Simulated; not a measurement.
# HfO2: a line through a two-coordinate scan

Aim: follow the energy of HfO₂ (P4_2/mnm, No. 136; 6 atoms in the cell) along one coordinate, shift of Hf1 along [0 0 1], with the other held at shift of Hf1 along [1 1 0] = −0.414 Å.

Program: an electronic-structure code. Level of theory: DFT PBEsol, scalar-relativistic, plane waves, PAW. These are calculated values, not measurements.

7 further runs of the same task are left out: 1 that didn't finish, 6 set aside as unsound or not needed. Runs told in other sessions of the task aren't counted.

## 1. The structure to begin with

The structure is tetragonal, space group P4_2/mnm (No. 136). The conventional cell has a = 4.831 Å, b = 4.831 Å, c = 3.210 Å, α = 90.00°, β = 90.00°, γ = 90.00°. Hf (site symmetry mmm) is surrounded by 6 O at 2.08 to 2.09 Å. O (site symmetry m2m) has 3 Hf at 2.08 to 2.09 Å in its first shell of neighbours.

Structure file:

```cif
data_structure
_symmetry_space_group_name_H-M 'P 1'
_symmetry_Int_Tables_number 1
_cell_length_a 4.8310
_cell_length_b 4.8310
_cell_length_c 3.2101
_cell_angle_alpha 90.000
_cell_angle_beta 90.000
_cell_angle_gamma 90.000
_cell_volume 74.92
loop_
_atom_site_label
_atom_site_type_symbol
_atom_site_fract_x
_atom_site_fract_y
_atom_site_fract_z
_atom_site_occupancy
Hf1 Hf 0.00000 0.00000 0.00000 1
Hf2 Hf 0.50000 0.50000 0.50000 1
O1 O 0.19497 0.80503 0.50000 1
O2 O 0.30503 0.30503 0.00000 1
O3 O 0.69497 0.69497 0.00000 1
O4 O 0.80503 0.19497 0.50000 1
```

It goes back to an entry of the Materials Project, which need not be the stable form.

This cell was relaxed beforehand with the same method: volume 12.49 Å³/atom, gap on the mesh 3.89 eV.

## 2. The scan

Atoms count from 1 in the order of the input.

One atom moved over a plane, all else fixed.

- shift of Hf1 along [1 1 0]: 11 values from −0.690 to 0.690 Å
- shift of Hf1 along [0 0 1]: 11 values from −0.690 to 0.690 Å

Nothing else is relaxed (all other atoms fixed). Energies count from the relaxed crystal. Points are written as (first, second).

## 3. Point (−0.414 Å, −0.552 Å)

Input file input.yaml:

```yaml
crystal:
  lattice:
    - [4.8309714453, 0.0, 0.0]
    - [0.0, 4.8309714453, 0.0]
    - [0.0, 0.0, 3.2100772211]
  atoms:
    - { symbol: Hf, position: [-0.060596965, -0.060596965, -0.1719584801] }
    - { symbol: Hf, position: [0.5, 0.5, 0.5] }
    - { symbol: O, position: [0.1949717253, 0.8050282747, 0.5] }
    - { symbol: O, position: [0.3050282747, 0.3050282747, 0.0] }
    - { symbol: O, position: [0.6949717253, 0.6949717253, 0.0] }
    - { symbol: O, position: [0.8050282747, 0.1949717253, 0.5] }
basis:
  ecutwfc: 420
kpoints:
  mp_grid: { grid: [6, 6, 8] }
hamiltonian:
  xc: pbesol
  pseudopotentials: { kind: paw, paw: { folder: soft_1 } }
scf:
  occupations: { method: gaussian, width: 0.05 }
output:
  forces: true
  stress: true
  eigenvalues: true
```

Launch:

```console
> dft run input.yaml --threads 2 --pin off --max-ram 4096MiB --backend cpu --events-out ev --progress --plain --runs-dir out
```

Output, cut to the lines that bear on the results:

```text
Warning: <dir> the record states the generating functional pbe (its physics header spells it `PBE`), which answers neither for hamiltonian.xc's functional nor for the pbesol family's — results may be inconsistent (PPs are generated against a specific XC)
[...]
Warning: RAYON_NUM_THREADS=2 ignored (pool sized by the plan → 2); use --threads N
[...]
Pseudopotentials: kind: paw
Pseudopotential: Hf, paw, valence charge 26, recommended cutoff 420 eV (normal), <dir>
Pseudopotential: O, paw, valence charge 6, recommended cutoff 420 eV (normal), <dir>
Functional definition: PBEsol
[...]
Crystal: 6 atoms, lattice volume = 74.918 Å³
Basis set: ecut = 420 eV, 1455 PW (Γ), exchange–correlation on 72×72×48 points (8 copies of the dense FFT grid, shifted against one another)
Bands: 46, of which v1, the nominal top of the filled ones, is band 38 counted from 1 (37 counted from 0)
Symmetry: 2 space group operations
Space group: Cm (ITA 8), of the structure as read, at distance tolerance 4.2e-5 Å
k-points: 89 of 288 (time reversal used)
[...]
SCF iter   1: F=—  HF=-33450.713260 eV  |F-HF|=—  |Δ(HF+E_count)|=         —  Δρ=1.04e-1  dr2=8.32e0  ethr=3.10e-3  ⟨swp⟩=5.0  Hψ=14580  notcnv=0  defer=7
[...]
SCF iter  11: F=-33448.033318 eV  HF=-33448.033318 eV  |F-HF|=3.14e-9  |Δ(HF+E_count)|=   7.18e-8  Δρ=3.62e-6  dr2=8.23e-9  ethr=1.32e-10  ⟨swp⟩=11.4  Hψ=21494  notcnv=0
[...]
SCF converged after 11 iterations
Free energy (F): -33448.033318 eV
[...]
E sigma→0 (E₀):  -33448.033318 eV
Fermi energy:    12.800315 eV
[...]
--- Forces (eV/Å), atoms counted from 1 ---
  atom   1  Hf     6.28902356     6.28902356     8.31421770
  atom   2  Hf    -3.11539207    -3.11539207    -0.33260485
  atom   3  O      4.25277125    -3.08209918    -4.80082423
  atom   4  O      0.54362297     0.54362297    -0.20295915
  atom   5  O     -4.88791320    -4.88791320     1.82294340
  atom   6  O     -3.08209918     4.25277125    -4.80082423
[...]
--- Stress (GPa, compression-positive) ---
       31.205099       1.196782     -11.081090
        1.196782      31.205099     -11.081090
      -11.081091     -11.081091      20.596850
  P = ⅓ Tr σ = 27.6690 GPa (276.690 kbar)
--- Band table (eV; the first three rows and the last of 89) ---
[...]
```

Wall time 13 s (2 threads of Intel Xeon Platinum 8488C (Sapphire Rapids), shared host); peak memory 0.54 GiB.

Energy on the map's scale: 3.8 eV.

## 4. Point (−0.414 Å, −0.414 Å)

Edit input.yaml of step 3 so:

```diff
@@ -6,3 +6,3 @@
   atoms:
-    - { symbol: Hf, position: [-0.060596965, -0.060596965, -0.1719584801] }
+    - { symbol: Hf, position: [-0.060596965, -0.060596965, -0.1289688601] }
     - { symbol: Hf, position: [0.5, 0.5, 0.5] }
```

Launch:

```console
> dft run input.yaml --threads 2 --pin off --max-ram 4096MiB --backend cpu --events-out ev --progress --plain --runs-dir out
```

Output, cut to the lines that bear on the results:

```text
Warning: <dir> the record states the generating functional pbe (its physics header spells it `PBE`), which answers neither for hamiltonian.xc's functional nor for the pbesol family's — results may be inconsistent (PPs are generated against a specific XC)
[...]
Warning: RAYON_NUM_THREADS=2 ignored (pool sized by the plan → 2); use --threads N
[...]
[... 4 set-up lines as earlier in the session ...]
[...]
Crystal: 6 atoms, lattice volume = 74.918 Å³
Basis set: ecut = 420 eV, 1455 PW (Γ), exchange–correlation on 72×72×48 points (8 copies of the dense FFT grid, shifted against one another)
Bands: 46, of which v1, the nominal top of the filled ones, is band 38 counted from 1 (37 counted from 0)
[... 2 set-up lines as earlier in the session ...]
k-points: 89 of 288 (time reversal used)
[...]
SCF iter   1: F=—  HF=-33451.294543 eV  |F-HF|=—  |Δ(HF+E_count)|=         —  Δρ=1.02e-1  dr2=7.59e0  ethr=3.10e-3  ⟨swp⟩=4.9  Hψ=14278  notcnv=0  defer=5
[...]
SCF iter  11: F=-33448.884142 eV  HF=-33448.884142 eV  |F-HF|=2.42e-9  |Δ(HF+E_count)|=   6.10e-8  Δρ=3.39e-6  dr2=7.26e-9  ethr=1.32e-10  ⟨swp⟩=10.4  Hψ=19802  notcnv=0
[...]
SCF converged after 11 iterations
Free energy (F): -33448.884142 eV
[...]
E sigma→0 (E₀):  -33448.884142 eV
Fermi energy:    12.997251 eV
[...]
--- Forces (eV/Å), atoms counted from 1 ---
  atom   1  Hf     8.51958379     8.51958379     4.25302604
  atom   2  Hf    -3.25507081    -3.25507081    -0.25324068
  atom   3  O      1.75480921    -1.76208106    -2.78710724
  atom   4  O      0.69050908     0.69050908    -0.10946398
  atom   5  O     -5.94773375    -5.94773375     1.68384702
  atom   6  O     -1.76208106     1.75480921    -2.78710724
[...]
--- Stress (GPa, compression-positive) ---
       24.761318      12.127260      -7.852481
       12.127260      24.761318      -7.852481
       -7.852481      -7.852481      12.628594
  P = ⅓ Tr σ = 20.7171 GPa (207.171 kbar)
--- Band table (eV; the first three rows and the last of 89) ---
[...]
```

Wall time 14 s (2 threads of Intel Xeon Platinum 8488C (Sapphire Rapids), shared host); peak memory 0.54 GiB.

On the map this point reads 2.9 eV.

## 5. Point (−0.414 Å, −0.276 Å)

Edit input.yaml of step 4 so:

```diff
@@ -6,3 +6,3 @@
   atoms:
-    - { symbol: Hf, position: [-0.060596965, -0.060596965, -0.1289688601] }
+    - { symbol: Hf, position: [-0.060596965, -0.060596965, -0.0859792401] }
     - { symbol: Hf, position: [0.5, 0.5, 0.5] }
```

Launch:

```console
> dft run input.yaml --threads 2 --pin off --max-ram 4096MiB --backend cpu --events-out ev --progress --plain --runs-dir out
```

Output, cut to the lines that bear on the results:

```text
Warning: <dir> the record states the generating functional pbe (its physics header spells it `PBE`), which answers neither for hamiltonian.xc's functional nor for the pbesol family's — results may be inconsistent (PPs are generated against a specific XC)
[...]
Warning: RAYON_NUM_THREADS=2 ignored (pool sized by the plan → 2); use --threads N
[...]
[... 4 set-up lines as earlier in the session ...]
[...]
Crystal: 6 atoms, lattice volume = 74.918 Å³
Basis set: ecut = 420 eV, 1455 PW (Γ), exchange–correlation on 72×72×48 points (8 copies of the dense FFT grid, shifted against one another)
Bands: 46, of which v1, the nominal top of the filled ones, is band 38 counted from 1 (37 counted from 0)
[... 2 set-up lines as earlier in the session ...]
k-points: 89 of 288 (time reversal used)
[...]
SCF iter   1: F=—  HF=-33451.490009 eV  |F-HF|=—  |Δ(HF+E_count)|=         —  Δρ=1.01e-1  dr2=7.06e0  ethr=3.10e-3  ⟨swp⟩=4.9  Hψ=14559  notcnv=0  defer=4
[...]
SCF iter  11: F=-33449.276262 eV  HF=-33449.276262 eV  |F-HF|=2.39e-9  |Δ(HF+E_count)|=   7.37e-8  Δρ=3.46e-6  dr2=7.79e-9  ethr=1.32e-10  ⟨swp⟩=10.2  Hψ=19443  notcnv=0
[...]
SCF converged after 11 iterations
Free energy (F): -33449.276262 eV
[...]
E sigma→0 (E₀):  -33449.276262 eV
Fermi energy:    13.097045 eV
[...]
--- Forces (eV/Å), atoms counted from 1 ---
  atom   1  Hf    10.00549427    10.00549427     1.67850559
  atom   2  Hf    -3.38120668    -3.38120668    -0.16833507
  atom   3  O      0.29293028    -0.92569322    -1.39949282
  atom   4  O      0.84533999     0.84533999    -0.03658658
  atom   5  O     -6.83688539    -6.83688539     1.32537920
  atom   6  O     -0.92569322     0.29293028    -1.39949282
[...]
--- Stress (GPa, compression-positive) ---
       21.576521      19.921397      -5.014782
       19.921397      21.576521      -5.014782
       -5.014782      -5.014782       5.551718
  P = ⅓ Tr σ = 16.2349 GPa (162.349 kbar)
--- Band table (eV; the first three rows and the last of 89) ---
[...]
```

It took 13 s on 2 threads of Intel Xeon Platinum 8488C (Sapphire Rapids), shared host; peak memory 0.54 GiB.

On the map this point reads 2.5 eV.

## 6. Grid point (−0.414 Å, −0.138 Å)

Edit input.yaml of step 5 so:

```diff
@@ -6,3 +6,3 @@
   atoms:
-    - { symbol: Hf, position: [-0.060596965, -0.060596965, -0.0859792401] }
+    - { symbol: Hf, position: [-0.060596965, -0.060596965, -0.04298962] }
     - { symbol: Hf, position: [0.5, 0.5, 0.5] }
```

Launch:

```console
> dft run input.yaml --threads 2 --pin off --max-ram 4096MiB --backend cpu --events-out ev --progress --plain --runs-dir out
```

Output, cut to the lines that bear on the results:

```text
Warning: <dir> the record states the generating functional pbe (its physics header spells it `PBE`), which answers neither for hamiltonian.xc's functional nor for the pbesol family's — results may be inconsistent (PPs are generated against a specific XC)
[...]
Warning: RAYON_NUM_THREADS=2 ignored (pool sized by the plan → 2); use --threads N
[...]
[... 4 set-up lines as earlier in the session ...]
[...]
Crystal: 6 atoms, lattice volume = 74.918 Å³
Basis set: ecut = 420 eV, 1455 PW (Γ), exchange–correlation on 72×72×48 points (8 copies of the dense FFT grid, shifted against one another)
Bands: 46, of which v1, the nominal top of the filled ones, is band 38 counted from 1 (37 counted from 0)
[... 2 set-up lines as earlier in the session ...]
k-points: 89 of 288 (time reversal used)
[...]
SCF iter   1: F=—  HF=-33451.499694 eV  |F-HF|=—  |Δ(HF+E_count)|=         —  Δρ=9.99e-2  dr2=6.72e0  ethr=3.10e-3  ⟨swp⟩=4.9  Hψ=14468  notcnv=0  defer=2
[...]
SCF iter  11: F=-33449.409506 eV  HF=-33449.409506 eV  |F-HF|=2.55e-9  |Δ(HF+E_count)|=   8.08e-8  Δρ=3.44e-6  dr2=8.02e-9  ethr=1.32e-10  ⟨swp⟩=10.3  Hψ=19697  notcnv=0
[...]
SCF converged after 11 iterations
Free energy (F): -33449.409506 eV
[...]
E sigma→0 (E₀):  -33449.409506 eV
Fermi energy:    13.148860 eV
[...]
--- Forces (eV/Å), atoms counted from 1 ---
  atom   1  Hf    10.85062061    10.85062061     0.44071662
  atom   2  Hf    -3.47059683    -3.47059683    -0.08328270
  atom   3  O     -0.43988340    -0.47135601    -0.54631689
  atom   4  O      0.96707082     0.96707082    -0.00247165
  atom   5  O     -7.43591219    -7.43591219     0.73767110
  atom   6  O     -0.47135601    -0.43988340    -0.54631689
[...]
--- Stress (GPa, compression-positive) ---
       20.337525      24.670712      -2.445324
       24.670712      20.337525      -2.445324
       -2.445324      -2.445324       0.751145
  P = ⅓ Tr σ = 13.8087 GPa (138.087 kbar)
--- Band table (eV; the first three rows and the last of 89) ---
[...]
```

It took 14 s on 2 threads of Intel Xeon Platinum 8488C (Sapphire Rapids), shared host; peak memory 0.54 GiB.

That is 2.4 eV from the zero.

## 7. Point (−0.414 Å, 0.000 Å)

Edit input.yaml of step 6 so:

```diff
@@ -6,3 +6,3 @@
   atoms:
-    - { symbol: Hf, position: [-0.060596965, -0.060596965, -0.04298962] }
+    - { symbol: Hf, position: [-0.060596965, -0.060596965, 0.0] }
     - { symbol: Hf, position: [0.5, 0.5, 0.5] }
```

Launch:

```console
> dft run input.yaml --threads 2 --pin off --max-ram 4096MiB --backend cpu --events-out ev --progress --plain --runs-dir out
```

Output, cut to the lines that bear on the results:

```text
Warning: <dir> the record states the generating functional pbe (its physics header spells it `PBE`), which answers neither for hamiltonian.xc's functional nor for the pbesol family's — results may be inconsistent (PPs are generated against a specific XC)
[...]
Warning: RAYON_NUM_THREADS=2 ignored (pool sized by the plan → 2); use --threads N
[...]
[... 4 set-up lines as earlier in the session ...]
[...]
Crystal: 6 atoms, lattice volume = 74.918 Å³
Basis set: ecut = 420 eV, 1455 PW (Γ), exchange–correlation on 72×72×48 points (8 copies of the dense FFT grid, shifted against one another)
Bands: 46, of which v1, the nominal top of the filled ones, is band 38 counted from 1 (37 counted from 0)
Symmetry: 4 space group operations
Space group: Amm2 (ITA 38), of the structure as read, at distance tolerance 4.2e-5 Å
k-points: 65 of 288 (time reversal used)
[...]
SCF iter   1: F=—  HF=-33451.482284 eV  |F-HF|=—  |Δ(HF+E_count)|=         —  Δρ=9.97e-2  dr2=6.60e0  ethr=3.10e-3  ⟨swp⟩=4.9  Hψ=10543  notcnv=0
[...]
SCF iter  11: F=-33449.434997 eV  HF=-33449.434997 eV  |F-HF|=2.47e-9  |Δ(HF+E_count)|=   8.79e-8  Δρ=3.53e-6  dr2=8.35e-9  ethr=1.32e-10  ⟨swp⟩=10.4  Hψ=14475  notcnv=0
[...]
SCF converged after 11 iterations
Free energy (F): -33449.434997 eV
[...]
E sigma→0 (E₀):  -33449.434997 eV
Fermi energy:    13.160627 eV
[...]
--- Forces (eV/Å), atoms counted from 1 ---
  atom   1  Hf    11.12447451    11.12447451    -0.00000000
  atom   2  Hf    -3.50327422    -3.50327422     0.00000000
  atom   3  O     -0.65990599    -0.32733471     0.00000000
  atom   4  O      1.01380946     1.01380946    -0.00000000
  atom   5  O     -7.64783533    -7.64783533     0.00000000
  atom   6  O     -0.32733471    -0.65990599     0.00000000
[...]
--- Stress (GPa, compression-positive) ---
       20.042449      26.284733      -0.000000
       26.284733      20.042449      -0.000000
       -0.000000      -0.000000      -0.949529
  P = ⅓ Tr σ = 13.0451 GPa (130.451 kbar)
--- Band table (eV; the first three rows and the last of 65) ---
[...]
```

It took 9.5 s on 2 threads of Intel Xeon Platinum 8488C (Sapphire Rapids), shared host; peak memory 0.48 GiB.

On the map this point reads 2.3 eV.

## 8. Results

| shift of Hf1 along [0 0 1] (Å) | step | energy (eV) | slope (eV per Å) | pressure (GPa) | band gap on the k-mesh (eV) | largest force on an atom (eV/Å) |
| --- | --- | --- | --- | --- | --- | --- |
| −0.690 | – | 5.3 | −13.6 | 37.3 | 2.72 | 14.31 |
| −0.552 | 3 | 3.8 | −8.3 | 27.7 | 2.86 | 12.18 |
| −0.414 | 4 | 2.9 | −4.3 | 20.7 | 2.91 | 12.78 |
| −0.276 | 5 | 2.5 | −1.7 | 16.2 | 2.83 | 14.25 |
| −0.138 | 6 | 2.4 | −0.4 | 13.8 | 2.74 | 15.35 |
| 0.000 | 7 | 2.3 | 0.0 | 13.0 | 2.70 | 15.73 |
| 0.138 | – | 2.4 | 0.4 | 13.8 | 2.74 | 15.35 |
| 0.276 | – | 2.5 | 1.7 | 16.2 | 2.83 | 14.25 |
| 0.414 | – | 2.9 | 4.3 | 20.7 | 2.91 | 12.78 |
| 0.552 | – | 3.8 | 8.3 | 27.7 | 2.86 | 12.18 |
| 0.690 | – | 5.3 | 13.6 | 37.3 | 2.72 | 14.31 |

Energies count from the relaxed crystal. Rows without a step come from runs not printed here or follow by symmetry. Slopes come from the forces (and the stress, where the cell changes), not from differences of energies.

Of the points computed the energy is lowest at 0.000 Å, 2.3 eV from the zero. A fit to energies and slopes at the lowest point and its two neighbours puts the minimum at 0.0000 Å, with a curvature of about 2.2 eV per Å². The highest point computed, at −0.690 Å, lies 2.9 eV above the lowest. This is one cut through a surface in two coordinates; the map's lowest point lies off it. The host is rigid and the atom is kept to this plane, so wells and barriers of the map are not those of diffusion. These runs have no spin-orbit coupling; with Hf it would split and shift bands. 

These are semilocal Kohn-Sham gaps, which aren't the measured quantity. Such gaps usually fall short of the measured ones.
